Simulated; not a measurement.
# Sc2AsSe: from a guess to a relaxed structure, part 2 of 2

Aim: relax a trial structure of Sc2AsSe and see where it ends.

DFT PBE, scalar-relativistic, plane waves, PAW.

**5. Final relaxation**

The end of the coarse run is made exact in the group found at a tolerance of 0.06 Å and reduced to its primitive cell.

Contents of input.yaml:

```yaml
crystal:
  lattice:
    - [4.3007542489, 0.0, 0.0]
    - [0.0, 4.3007542489, 0.0]
    - [0.0, 0.0, 6.0630200034]
  atoms:
    - { symbol: Sc, position: [0.0, 0.5, 0.2576924587] }
    - { symbol: Sc, position: [0.5, 0.0, 0.7423075413] }
    - { symbol: As, position: [0.5, 0.5, 0.5] }
    - { symbol: Se, position: [0.0, 0.0, 0.0] }
basis:
  ecutwfc: 420
kpoints:
  mp_grid: { grid: [12, 12, 8] }
hamiltonian:
  xc: pbe
scf:
  occupations: { method: gaussian, width: 0.1 }
output:
  forces: true
  stress: true
  eigenvalues: true
  write_density: true
  write_potential: true
  elf: true
  volumetric_format: npy
relax:
  adjacent_minimum: "off"
  f_tol: 0.01
  max_steps: 80
  cell: { stress_tol: 0.05 }
```

Run with:

```bash
$ dft run input.yaml --threads 1 --pin off --max-ram 2560MiB --backend cpu --events-out ev --progress --plain --runs-dir out
```

Output, cut to the lines that bear on the results:

```text
Warning: RAYON_NUM_THREADS=1 ignored (pool sized by the plan → 1); use --threads N
[...]
Pseudopotentials: kind: paw
Pseudopotential: Sc, paw, valence charge 11, recommended cutoff 420 eV (normal), Sc.paw
Pseudopotential: As, paw, valence charge 15, recommended cutoff 420 eV (normal), As.paw
Pseudopotential: Se, paw, valence charge 16, recommended cutoff 420 eV (normal), Se.paw
Functional definition: PBE
[...]
Crystal: 4 atoms, lattice volume = 112.145 Å³
Basis set: ecut = 420 eV, 2173 PW (Γ), exchange–correlation on 60×60×90 points (8 copies of the dense FFT grid, shifted against one another)
Bands: 32, of which v1, the nominal top of the filled ones, is band 27 counted from 1 (26 counted from 0)
Symmetry: 8 space group operations
Space group: P-4m2 (ITA 115), of the structure as read, at distance tolerance 4.8e-5 Å
k-points: 140 of 1152 (time reversal used)
[...]
  atom   2  Sc     0.00000000     0.00000000    -0.00150014
  atom   3  As     0.00000000     0.00000000     0.00000000
  atom   4  Se     0.00000000     0.00000000     0.00000000
[...]
--- Stress (GPa, compression-positive) ---
        0.006333       0.000000       0.000000
        0.000000       0.006333       0.000000
        0.000000       0.000000      -0.043244
  P = ⅓ Tr σ = -0.0102 GPa (-0.102 kbar)
--- Band table (eV; the first three rows and the last of 140) ---
[...]
--- Relaxed structure (1 steps of the walk, 1 accepted, 1 SCFs on fresh bases) ---
  F+E_penalty+E_count = -14601.27936777 eV   max|allowed force component| = 1.500e-3 eV/Å   (the final SCF, on the basis selected at the relaxed cell)
  cell:  # Å, volume = 112.1446 Å³
    - [4.3007542489, 0.0, 0.0]
    - [0.0, 4.3007542489, 0.0]
    - [0.0, 0.0, 6.0630200034]
  atoms:
    - { symbol: Sc, position: [0.0, 0.5, 0.25769245869999996] }
    - { symbol: Sc, position: [0.5, 0.0, 0.7423075413] }
    - { symbol: As, position: [0.5, 0.5, 0.49999999999999994] }
    - { symbol: Se, position: [0.0, 0.0, 0.0] }
```

It took 3.8 min on 1 thread of AMD EPYC (Zen 3), shared host; peak memory 0.68 GiB.

Relaxation path:

| step | energy from step 1 (eV/cell) | largest force component (eV/Å) | pressure (GPa) | volume (Å³) |
| --- | --- | --- | --- | --- |
| 1 | 0.0000 | 0.0015 | -0.01 | 112.14 |
| 2 | 0.0000 | 0.0015 | -0.01 | 112.14 |

Step 1 is the start. Step 2 repeats the geometry before it on a plane-wave basis chosen anew for that cell, so its energy need not be comparable with the rows above.

|  | before | after | change |
| --- | --- | --- | --- |
| a (Å) | 4.301 | 4.301 | 0.0 % |
| b (Å) | 4.301 | 4.301 | 0.0 % |
| c (Å) | 6.063 | 6.063 | 0.0 % |
| volume (Å³/atom) | 28.04 | 28.04 | 0.0 % |
| shortest distance (Å) | 2.604 | 2.604 | 0.0 % |
| space group (0.01 Å) | P-4m2 | P-4m2 | same |

The run keeps the 8 symmetry operations of the start, so it could not have lowered the symmetry.

Density in a lattice plane of the grid's cell (edges 4.30 and 6.06 Å, at 0.000 of the third edge), which holds Sc and Se.

Ten even steps from ' ' (0.02 e/Å³) to '@' (45.28 e/Å³):
```
==::                              ::
                                    
                                    
                ......              
              ..........            
                ......              
                                    
                                    
                                    
                                    
                                    
                                    
                                    
                                    
                                    
                                    
                                    
                                    
==::                              ::
@@**..                          ..**
```
Columns run along the first of these edges and rows up along the second, over one cell in 18 and 20 even steps from the bottom left corner. Atoms in the plane (fractional): Sc at (0.50, 0.74), Se at (0.00, 0.00).

ELF in the same plane.

Ten even steps from ' ' (0.01) to '@' (0.83):
```
--==##@@@@%%++..      ..++%%@@@@##==
%%%%@@@@@@**::..::::::..::**@@@@@@%%
@@@@@@@@**::--**##%%##**--::**@@@@@@
@@@@%%**::::**%%##++##%%**::::**%%@@
##**++::  --%%%%--  --%%%%--  ::++**
----::    --%%@@**--**@@%%--    ::--
......    ..++%%%%%%%%%%++..    ....
......      ..::======::..      ....
::........                  ........
::::::......              ......::::
::............          ............
..........                  ........
........                      ......
----::..                      ..::--
##**++==::..              ..::==++**
@@%%%%##++--..          ..--++##%%%%
@@@@@@%%##++--..      ..--++##%%@@@@
%%%%@@@@%%##++::      ::++##%%@@@@%%
--==##@@@@%%**--..  ..--**%%@@@@##==
  ::**@@@@@@##--      --##@@@@@@**::
```
Columns run along the first of these edges and rows up along the second, over one cell in 18 and 20 even steps from the bottom left corner. Atoms in the plane (fractional): Sc at (0.50, 0.74), Se at (0.00, 0.00).

Both are smooth fields of the valence electrons: close to the nuclei they are not physical.

Maxima of ELF outside the ion cores: 0.83 in the shell around Se, 0.9 Å from Se; 0.75 beside As, off the lines to its neighbours, 1.3 Å from As.

**6. What came out**

The summary covers parts 1 to 2. Changes of volume or cell count from the first structure of part 1.

```
                              quantity                                                                      value
symmetry at the end (tolerance 0.05 Å)                                                space group P-4m2 (No. 115)
                     conventional cell  a = 4.301 Å, b = 4.301 Å, c = 6.063 Å, α = 90.00°, β = 90.00°, γ = 90.00°
                                volume                                                              28.04 Å³/atom
              energy over the elements                                                              -1.11 eV/atom
                       gap on the mesh                                                               none (metal)
```

What this shows: The space group P-4m2 (No. 115) is kept, and the volume per atom grows by 14.2 % from the first guess. A negative formation energy is needed for stability but isn't enough; other structures and compounds were not set against it here. No finished test with a distortion of lower symmetry is shown, so the end may be a saddle point. A spin-polarised run here lost its starting moments, which speaks against magnetism, though one start doesn't rule it out. Other magnetic orders were not searched.
